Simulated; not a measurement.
# FeNH (singlet): from Hartree-Fock to the top rungs at distance Fe1–N2 = 1.889 Å, def2-SVP

Aim: climb from Hartree-Fock through coupled cluster and multireference methods for FeNH (singlet) at one geometry and basis, and see what each rung misses.

Computed with an electronic-structure code, Gaussian basis. Level: def2-SVP, core rule «outside noble gas», up to 10 orbitals frozen.

Plan: UHF; CCSD(T) on RHF; CCSD(T) on UHF; CISD; CCSDT(Q) on RHF; CCSDT(Q) on UHF; CASSCF and MRCISD+Q, 2 electrons in 2 orbitals; CASSCF and NEVPT2, 2 electrons in 2 orbitals; CASSCF and NEVPT2, 14 electrons in 11 orbitals.

45 further runs of the same task are left out: 12 for a known fault of the program, 1 for a mislabelled method, 26 that didn't finish, 6 set aside as unsound or not needed.

## 1. What is computed

The geometry derives from a PBE0/def2-TZVP stationary point (not a proven minimum). One bond is set to the value named and the two fragments are kept rigid.

3 atoms, charge 0, spin multiplicity 1.

Atoms are counted from 1 here; the program's logs count them from 0.

Bond lengths: Fe1–N2 1.889 Å, N2–H3 1.019 Å. Angles: Fe1–N2–H3 180.0°.

In the tables R marks a restricted determinant and U an unrestricted one; 'pair' is the active space of 2 electrons in 2 orbitals; 'valence' is the active space of 14 electrons in 11 orbitals; energies count from the table's Hartree-Fock row.

## 2. UHF

Contents of in.yaml:

```yaml
crystal:
  periodic: [false, false, false]
  atoms:
    - {symbol: Fe, position_ang: [0.000000, 0.000000, 1.599066]}
    - {symbol: N, position_ang: [0.000000, 0.000000, -0.289934]}
    - {symbol: H, position_ang: [0.000000, 0.000000, -1.309132]}
basis:
  gaussian: {orbitals: def2-SVP}
magnetization: {spin_polarized: true, initial_magnetization: 0}
hamiltonian: {xc: hf}
output: {orbitals: {seedname: orbitals}}
```

Started as:

```sh
$ dft run in.yaml --threads 1 --pin off --events-out ev --progress --plain --max-ram 2393MiB
```

Log, shortened:

```text
Functional definition: HF
  name "HF"
  cite "Fock, Z. Phys. 61, 126 (1930) doi:10.1007/BF01340294"
  parent pbe
[...]
530 factors; integrals over basis functions are off by at most 8.3e-4 eV
[...]
mean field -35840.10981227 eV, -1317.0997423020 hartree, gradient 1.3e-6 eV, S^2 2.957343; 20 other end points of the search recorded, 0 dependent functions left out
reference -35840.10981227 eV, -1317.0997423020 hartree; 17, 17 occupied and 33, 33 virtual orbitals, 530 factors
Total energy: -35840.10981227 eV, -1317.0997423020 hartree
```

It took 11 s on 1 thread of Intel Xeon 6975P-C, shared host.

From the report: ⟨S²⟩ of the determinant 2.957 (pure singlet: 0.00). The determinant is far from a pure spin state, so its energy mixes those of several spin states (harmless only where they are near-degenerate, as at dissociation).

The unrestricted solution breaks the spin symmetry, so the restricted determinant is unstable here.

## 3. CCSD(T) on RHF

Edit in.yaml of step 2 so:

```diff
@@ -8,4 +8,3 @@
   gaussian: {orbitals: def2-SVP}
-magnetization: {spin_polarized: true, initial_magnetization: 0}
-hamiltonian: {xc: hf}
-output: {orbitals: {seedname: orbitals}}
+magnetization: {spin_polarized: false}
+correlation: {method: ccsd_t, electrons: outside_noble_gas}
```

The command is unchanged.

Log, shortened:

```text
Functional definition: HF
  name "HF"
  cite "Fock, Z. Phys. 61, 126 (1930) doi:10.1007/BF01340294"
  parent pbe
[...]
530 factors; integrals over basis functions are off by at most 8.3e-4 eV
[...]
mean field -35834.46390198 eV, -1316.8922589257 hartree, gradient 2.2e-6 eV, S^2 0.000000; 39 other end points of the search recorded, 0 dependent functions left out; unrestricted orbitals would lower it
[...]
determinant -35834.46390198 eV, -1316.8922589257 hartree, with singles and doubles -35845.13068949 eV, -1317.2842561366 hartree
determinant -35834.32624640 eV, -1316.8872001766 hartree, with singles and doubles -35845.12971357 eV, -1317.2842202721 hartree
determinant -35834.15163003 eV, -1316.8807831434 hartree, with singles and doubles -35845.04429729 eV, -1317.2810812818 hartree
determinant -35833.74913513 eV, -1316.8659917285 hartree, with singles and doubles -35844.04875430 eV, -1317.2444957517 hartree
[...]
determinant -35833.68055732 eV, -1316.8634715405 hartree, with singles and doubles -35845.44412375 eV, -1317.2957746330 hartree
determinant -35832.84818864 eV, -1316.8328825556 hartree, with singles and doubles -35845.58097657 eV, -1317.3008038815 hartree
[...]
unrestricted determinant -35840.10981225 eV, -1317.0997423014 hartree, S^2 2.9573
10 core orbitals not correlated: weight in the atoms' cores, before any rotation towards them, 1.000 or more for the frozen orbitals, at most 0.000 for the correlated occupied ones
reference -35834.46390198 eV, -1316.8922589257 hartree; 7, 7 occupied and 33, 33 virtual orbitals, 530 factors
second order -9.51020065 eV of doubles, -0.00000000 eV of singles
cycle   1  -9.22315363 eV  change   -4.2e-2 eV  update   1.8e-1
[...]
cycle  60  -11.51607929 eV  change   -2.5e-6 eV  update   8.5e-6
perturbative correction -4.23503314 eV, -0.1556345974 hartree
WARN: the results are in doubt because among natural orbitals the method converges to other amplitudes
Total energy: -35850.21501441 eV, -1317.4711016310 hartree
In doubt: among natural orbitals the method converges to other amplitudes
```

Wall time 27 s (1 thread of Intel Xeon 6975P-C, shared host).

From the report: correlation -15.7511 eV; T1 0.307; largest double amplitude 0.32. The program marks this result as in doubt; its last lines say why.

## 4. CCSD(T) on UHF

Edit in.yaml of step 3 so:

```diff
@@ -8,3 +8,3 @@
   gaussian: {orbitals: def2-SVP}
-magnetization: {spin_polarized: false}
+magnetization: {spin_polarized: true, initial_magnetization: 0}
 correlation: {method: ccsd_t, electrons: outside_noble_gas}
```

Launched as before.

Log, shortened:

```text
Functional definition: HF
  name "HF"
  cite "Fock, Z. Phys. 61, 126 (1930) doi:10.1007/BF01340294"
  parent pbe
[...]
530 factors; integrals over basis functions are off by at most 8.3e-4 eV
[...]
mean field -35840.10981227 eV, -1317.0997423020 hartree, gradient 7.7e-9 eV, S^2 2.957343; 97 other end points of the search recorded, 0 dependent functions left out
determinant -35840.10981227 eV, -1317.0997423020 hartree, with singles and doubles -35848.16530900 eV, -1317.3957763467 hartree
determinant -35840.09359069 eV, -1317.0991461698 hartree, with singles and doubles -35847.81316741 eV, -1317.3828353819 hartree
determinant -35840.09288307 eV, -1317.0991201653 hartree, with singles and doubles -35847.81053673 eV, -1317.3827387061 hartree
determinant -35840.00834955 eV, -1317.0960136159 hartree, with singles and doubles -35848.13540491 eV, -1317.3946773915 hartree
[...]
determinant -35836.67671300 eV, -1316.9735782309 hartree, with no singles and doubles
determinant -35836.61455433 eV, -1316.9712939420 hartree, with singles and doubles -35846.94360503 eV, -1317.3508795537 hartree
determinant -35833.68055732 eV, -1316.8634715405 hartree, with singles and doubles -35845.44414726 eV, -1317.2957754971 hartree
10 core orbitals not correlated: weight in the atoms' cores, before any rotation towards them, 0.999 or more for the frozen orbitals, at most 0.000 for the correlated occupied ones
reference -35840.10981227 eV, -1317.0997423020 hartree; 7, 7 occupied and 33, 33 virtual orbitals, 530 factors
second order -6.75305050 eV of doubles, -0.00000000 eV of singles
cycle   1  -8.65444584 eV  change   -2.6e-6 eV  update   7.9e-6
[...]
cycle   6  -8.65440080 eV  change    4.8e-6 eV  update   9.0e-7
perturbative correction -1.06651110 eV, -0.0391935599 hartree
WARN: the results are in doubt because among natural orbitals the method converges to other amplitudes
Total energy: -35849.83072416 eV, -1317.4569792250 hartree
In doubt: among natural orbitals the method converges to other amplitudes
```

Run time: 6.9 min. Hardware: 1 thread of Intel Xeon 6975P-C, shared host.

From the report: ⟨S²⟩ of the determinant 2.957 (pure singlet: 0.00); correlation -9.7209 eV; T1 0.044; largest double amplitude 0.37. The determinant is far from a pure spin state, so its energy mixes those of several spin states (harmless only where they are near-degenerate, as at dissociation). The program marks this result as in doubt; its last lines say why.

## 5. CISD

Edit in.yaml of step 4 so:

```diff
@@ -8,3 +8,2 @@
   gaussian: {orbitals: def2-SVP}
-magnetization: {spin_polarized: true, initial_magnetization: 0}
-correlation: {method: ccsd_t, electrons: outside_noble_gas}
+correlation: {active_space: {ras: {orbitals: [7, 0, 33], electrons: 14, max_holes: 2, max_particles: 2}, fixed_orbitals: true}}
```

Launched as before.

Log, shortened:

```text
Functional definition: HF
  name "HF"
  cite "Fock, Z. Phys. 61, 126 (1930) doi:10.1007/BF01340294"
  parent pbe
[...]
530 factors; integrals over basis functions are off by at most 8.3e-4 eV
[...]
mean field -35834.46390198 eV, -1316.8922589257 hartree, gradient 2.2e-6 eV, S^2 0.000000; 32 other end points of the search recorded, 0 dependent functions left out
reference -35834.46390198 eV, -1316.8922589257 hartree; 17, 17 occupied and 33, 33 virtual orbitals, 530 factors
state -35843.53117598 eV, -1317.2254750992 hartree
Total energy: -35843.53117598 eV, -1317.2254750992 hartree
```

Wall time 6 s (1 thread of Intel Xeon 6975P-C, shared host).

From the report: 38,622 determinants.

## 6. CCSDT(Q) on RHF

Edit in.yaml of step 5 so:

```diff
@@ -8,2 +8,3 @@
   gaussian: {orbitals: def2-SVP}
-correlation: {active_space: {ras: {orbitals: [7, 0, 33], electrons: 14, max_holes: 2, max_particles: 2}, fixed_orbitals: true}}
+magnetization: {spin_polarized: false}
+correlation: {method: ccsdt_q, electrons: outside_noble_gas}
```

Same command.

Log:

```text
Functional definition: HF
  name "HF"
  cite "Fock, Z. Phys. 61, 126 (1930) doi:10.1007/BF01340294"
  parent pbe
  exchange = exact_x
  correlation = 0
893 factors; integrals over basis functions are off by at most 2.1e-7 eV
mean field evaluation 1: about -35817.3922 eV, gradient 8.9e1 eV
mean field evaluation 2: about -35817.4859 eV, gradient 8.9e1 eV
mean field evaluation 4: about -35828.5550 eV, gradient 4.1e1 eV
mean field evaluation 8: about -35833.6916 eV, gradient 5.6e-1 eV
mean field evaluation 16: about -35833.6808 eV, gradient 1.0e-4 eV
mean field evaluation 32: about -35834.4441 eV, gradient 6.1e-1 eV
mean field evaluation 64: about -35833.6808 eV, gradient 6.1e-5 eV
mean field evaluation 96: about -35830.0659 eV, gradient 8.3e0 eV
mean field evaluation 128: about -35834.1518 eV, gradient 5.2e-5 eV
mean field evaluation 160: about -35830.5881 eV, gradient 1.2e1 eV
mean field evaluation 192: about -35834.4148 eV, gradient 1.2e-1 eV
mean field evaluation 224: about -35833.5949 eV, gradient 1.8e0 eV
mean field evaluation 256: about -35834.4602 eV, gradient 1.0e-1 eV
mean field evaluation 288: about -35832.2496 eV, gradient 1.9e0 eV
mean field evaluation 320: about -35834.3794 eV, gradient 7.1e-1 eV
mean field evaluation 352: about -35834.4636 eV, gradient 3.9e-1 eV
mean field evaluation 384: about -35834.4610 eV, gradient 1.0e-1 eV
mean field evaluation 416: about -35834.4585 eV, gradient 1.8e-1 eV
mean field evaluation 448: about -35834.3238 eV, gradient 3.3e-1 eV
mean field evaluation 480: about -35834.4408 eV, gradient 4.4e-1 eV
mean field evaluation 512: about -35827.2910 eV, gradient 4.5e1 eV
mean field evaluation 544: about -35829.1711 eV, gradient 9.1e0 eV
mean field evaluation 576: about -35834.1518 eV, gradient 2.3e-6 eV
mean field evaluation 608: about -35824.2572 eV, gradient 6.1e1 eV
mean field evaluation 640: about -35832.0464 eV, gradient 5.9e0 eV
mean field evaluation 672: about -35834.2145 eV, gradient 4.1e-1 eV
mean field evaluation 704: about -35821.2561 eV, gradient 2.9e1 eV
mean field evaluation 736: about -35833.7493 eV, gradient 1.5e-3 eV
mean field evaluation 768: about -35827.5394 eV, gradient 1.3e1 eV
mean field evaluation 800: about -35831.6970 eV, gradient 2.1e0 eV
mean field evaluation 832: about -35834.1170 eV, gradient 1.9e0 eV
mean field evaluation 864: about -35820.3423 eV, gradient 4.2e1 eV
mean field evaluation 896: about -35821.6173 eV, gradient 2.8e1 eV
mean field evaluation 928: about -35833.2561 eV, gradient 3.4e0 eV
mean field evaluation 960: about -35832.8417 eV, gradient 6.0e-1 eV
mean field evaluation 992: about -35832.1418 eV, gradient 3.6e-2 eV
mean field evaluation 1024: about -35831.4181 eV, gradient 3.6e0 eV
mean field evaluation 1056: about -35833.7955 eV, gradient 3.3e0 eV
mean field evaluation 1088: about -35827.6579 eV, gradient 1.6e1 eV
mean field evaluation 1120: about -35827.5782 eV, gradient 9.8e-2 eV
mean field evaluation 1152: about -35827.4550 eV, gradient 7.1e0 eV
mean field evaluation 1184: about -35827.4776 eV, gradient 6.9e-3 eV
mean field evaluation 1216: about -35827.7073 eV, gradient 7.2e-1 eV
mean field evaluation 1248: about -35824.8843 eV, gradient 9.1e-3 eV
mean field evaluation 1280: about -35829.6533 eV, gradient 6.0e-2 eV
mean field evaluation 1312: about -35806.9787 eV, gradient 7.5e1 eV
mean field evaluation 1344: about -35832.1418 eV, gradient 6.1e-4 eV
mean field evaluation 1376: about -35825.3543 eV, gradient 4.8e1 eV
mean field evaluation 1408: about -35834.1518 eV, gradient 5.8e-2 eV
mean field evaluation 1440: about -35830.6783 eV, gradient 7.8e-3 eV
mean field evaluation 1472: about -35824.7377 eV, gradient 9.1e0 eV
mean field evaluation 1504: about -35832.9991 eV, gradient 3.3e-1 eV
mean field evaluation 1536: about -35830.6783 eV, gradient 4.9e-2 eV
mean field evaluation 1568: about -35832.1388 eV, gradient 9.8e-1 eV
mean field evaluation 1600: about -35828.5783 eV, gradient 1.7e1 eV
mean field evaluation 1632: about -35833.6808 eV, gradient 1.9e-3 eV
mean field evaluation 1664: about -35827.4776 eV, gradient 3.4e-4 eV
mean field evaluation 1696: about -35833.6356 eV, gradient 1.1e-2 eV
mean field evaluation 1728: about -35833.6380 eV, gradient 4.1e-2 eV
mean field evaluation 1760: about -35823.8600 eV, gradient 3.5e1 eV
mean field evaluation 1792: about -35819.1548 eV, gradient 6.7e1 eV
mean field evaluation 1824: about -35830.2544 eV, gradient 1.2e1 eV
mean field evaluation 1856: about -35833.0333 eV, gradient 1.6e1 eV
mean field evaluation 1888: about -35833.6696 eV, gradient 2.9e0 eV
mean field evaluation 1920: about -35831.2036 eV, gradient 3.8e0 eV
mean field evaluation 1952: about -35832.8342 eV, gradient 8.7e-1 eV
mean field evaluation 1984: about -35833.6808 eV, gradient 2.0e-4 eV
mean field evaluation 2016: about -35830.3701 eV, gradient 1.1e1 eV
mean field evaluation 2048: about -35832.1392 eV, gradient 6.2e-1 eV
mean field evaluation 2080: about -35827.8701 eV, gradient 2.2e-2 eV
mean field evaluation 2112: about -35811.0855 eV, gradient 9.4e1 eV
mean field evaluation 2144: about -35834.1510 eV, gradient 1.2e-1 eV
mean field evaluation 2176: about -35832.8474 eV, gradient 3.4e-1 eV
mean field evaluation 2208: about -35823.2228 eV, gradient 3.7e1 eV
mean field evaluation 2240: about -35830.2602 eV, gradient 1.7e-2 eV
mean field evaluation 2272: about -35822.4355 eV, gradient 2.0e-3 eV
mean field evaluation 2304: about -35825.2786 eV, gradient 4.8e1 eV
mean field evaluation 2336: about -35833.6806 eV, gradient 9.4e-2 eV
mean field evaluation 2368: about -35829.1014 eV, gradient 1.3e1 eV
mean field evaluation 2400: about -35834.1518 eV, gradient 3.0e-4 eV
mean field evaluation 2432: about -35825.1007 eV, gradient 5.6e1 eV
mean field evaluation 2464: about -35834.1517 eV, gradient 7.4e-2 eV
mean field evaluation 2496: about -35833.6109 eV, gradient 1.0e0 eV
mean field evaluation 2528: about -35831.3087 eV, gradient 4.4e0 eV
mean field evaluation 2560: about -35830.6781 eV, gradient 2.5e-1 eV
mean field evaluation 2592: about -35833.6381 eV, gradient 8.3e-3 eV
mean field evaluation 2624: about -35812.9218 eV, gradient 9.2e1 eV
mean field evaluation 2656: about -35834.1518 eV, gradient 2.7e-6 eV
mean field -35834.46406661 eV, -1316.8922649757 hartree, gradient 7.0e-6 eV, S^2 0.000000; 39 other end points of the search recorded, 0 dependent functions left out; unrestricted orbitals would lower it
[... 31 lines left out ...]
determinant -35834.46406661 eV, -1316.8922649757 hartree, with singles and doubles -35845.13090086 eV, -1317.2842639042 hartree
determinant -35834.32641722 eV, -1316.8872064540 hartree, with singles and doubles -35845.12992752 eV, -1317.2842281347 hartree
determinant -35834.15181197 eV, -1316.8807898293 hartree, with singles and doubles -35845.04451935 eV, -1317.2810894423 hartree
determinant -35833.74931059 eV, -1316.8659981765 hartree, with singles and doubles -35844.04894965 eV, -1317.2445029307 hartree
determinant -35833.69431575 eV, -1316.8639771536 hartree, with singles and doubles -35843.81829547 eV, -1317.2360265460 hartree
determinant -35833.68077501 eV, -1316.8634795405 hartree, with singles and doubles -35845.13009344 eV, -1317.2842342321 hartree
determinant -35833.63809825 eV, -1316.8619111985 hartree, with singles and doubles -35843.80586960 eV, -1317.2355699034 hartree
determinant -35833.63564959 eV, -1316.8618212119 hartree, with singles and doubles -35843.54084604 eV, -1317.2258304672 hartree
determinant -35833.57665383 eV, -1316.8596531576 hartree, with singles and doubles -35842.90135801 eV, -1317.2023297156 hartree
determinant -35833.00316226 eV, -1316.8385777310 hartree, with singles and doubles -35840.94064091 eV, -1317.1302746914 hartree
determinant -35832.84835226 eV, -1316.8328885686 hartree, with singles and doubles -35844.95337401 eV, -1317.2777399129 hartree
determinant -35832.14181810 eV, -1316.8069239171 hartree, with singles and doubles -35840.60014097 eV, -1317.1177615493 hartree
determinant -35831.78139363 eV, -1316.7936785620 hartree, with singles and doubles -35839.89327868 eV, -1317.0917848394 hartree
determinant -35831.32086889 eV, -1316.7767545903 hartree, with singles and doubles -35840.66964074 eV, -1317.1203156186 hartree
determinant -35830.67829635 eV, -1316.7531404849 hartree, with singles and doubles -35839.24720084 eV, -1317.0680419165 hartree
determinant -35830.26020552 eV, -1316.7377759301 hartree, with singles and doubles -35838.87919402 eV, -1317.0545179153 hartree
determinant -35834.46406661 eV, -1316.8922649757 hartree, with singles and doubles -35845.98016939 eV, -1317.3154739472 hartree
determinant -35834.32641722 eV, -1316.8872064540 hartree, with singles and doubles -35845.85161885 eV, -1317.3107498017 hartree
determinant -35834.15181197 eV, -1316.8807898293 hartree, with singles and doubles -35845.67691886 eV, -1317.3043296957 hartree
determinant -35833.68077501 eV, -1316.8634795405 hartree, with singles and doubles -35845.44436343 eV, -1317.2957834412 hartree
determinant -35832.84835226 eV, -1316.8328885686 hartree, with singles and doubles -35845.58116800 eV, -1317.3008109164 hartree
[... 2 lines left out ...]
unrestricted determinant -35840.10998895 eV, -1317.0997487950 hartree, S^2 2.9573
10 core orbitals not correlated: weight in the atoms' cores, before any rotation towards them, 1.000 or more for the frozen orbitals, at most 0.000 for the correlated occupied ones
[... 1 line left out ...]
second order -9.51027497 eV of doubles, -0.00000000 eV of singles
[... 340 lines left out ...]
the amplitudes didn't converge, or were refused; trying again from the screening CCSD amplitudes
[... 370 lines left out ...]
Error: not converged in 300 cycles: update norm 4.070e-3, energy change 1.417e-4 eV, smallest ratio of the change in the update to the step in singles and doubles: 8.8e-3
```

It took 3.8 min on 1 thread of Intel Xeon 6975P-C, shared host; peak memory 0.37 GiB.

The run did not converge; it gives no energy for the table.

## 7. CCSDT(Q) on UHF

Edit in.yaml of step 6 so:

```diff
@@ -8,3 +8,3 @@
   gaussian: {orbitals: def2-SVP}
-magnetization: {spin_polarized: false}
+magnetization: {spin_polarized: true, initial_magnetization: 0}
 correlation: {method: ccsdt_q, electrons: outside_noble_gas}
```

Same command.

Log, shortened:

```text
Functional definition: HF
  name "HF"
  cite "Fock, Z. Phys. 61, 126 (1930) doi:10.1007/BF01340294"
  parent pbe
[...]
893 factors; integrals over basis functions are off by at most 2.1e-7 eV
[...]
mean field -35840.10998897 eV, -1317.0997487956 hartree, gradient 5.9e-9 eV, S^2 2.957342; 97 other end points of the search recorded, 0 dependent functions left out
determinant -35840.10998897 eV, -1317.0997487956 hartree, with singles and doubles -35848.16551415 eV, -1317.3957838858 hartree
determinant -35840.09376567 eV, -1317.0991526003 hartree, with singles and doubles -35847.81336979 eV, -1317.3828428192 hartree
determinant -35840.09305818 eV, -1317.0991266004 hartree, with singles and doubles -35847.81073871 eV, -1317.3827461288 hartree
determinant -35840.00852929 eV, -1317.0960202212 hartree, with singles and doubles -35848.13561242 eV, -1317.3946850173 hartree
[...]
determinant -35836.70278574 eV, -1316.9745363864 hartree, with singles and doubles -35844.16824314 eV, -1317.2488868854 hartree
determinant -35836.67688133 eV, -1316.9735844170 hartree, with no singles and doubles
determinant -35833.68077501 eV, -1316.8634795405 hartree, with singles and doubles -35845.44438909 eV, -1317.2957843841 hartree
10 core orbitals not correlated: weight in the atoms' cores, before any rotation towards them, 0.999 or more for the frozen orbitals, at most 0.000 for the correlated occupied ones
reference -35840.10998897 eV, -1317.0997487956 hartree; 7, 7 occupied and 33, 33 virtual orbitals, 893 factors
second order -6.75308491 eV of doubles, -0.00000000 eV of singles
cycle   1  -7.13391672 eV  change   -3.8e-1 eV  update   1.1e-1
[...]
cycle 118  -9.20509130 eV  change    3.7e-7 eV  update   3.4e-7
perturbative correction -0.15979196 eV, -0.0058722462 hartree
WARN: the results are in doubt because among natural orbitals full CI differs from the method by +2.489 eV
Total energy: -35849.47487223 eV, -1317.4439019077 hartree
In doubt: among natural orbitals full CI differs from the method by +2.489 eV
```

Run time: 13 min. Hardware: 1 thread of Intel Xeon 6975P-C, shared host; peak memory 0.85 GiB.

From the report: ⟨S²⟩ of the determinant 2.957 (pure singlet: 0.00); correlation -9.3649 eV; T1 0.073; largest double amplitude 0.53. The determinant is far from a pure spin state, so its energy mixes those of several spin states (harmless only where they are near-degenerate, as at dissociation). Mind the lines of doubt at the end of the log.

[end of part 1 of 2]
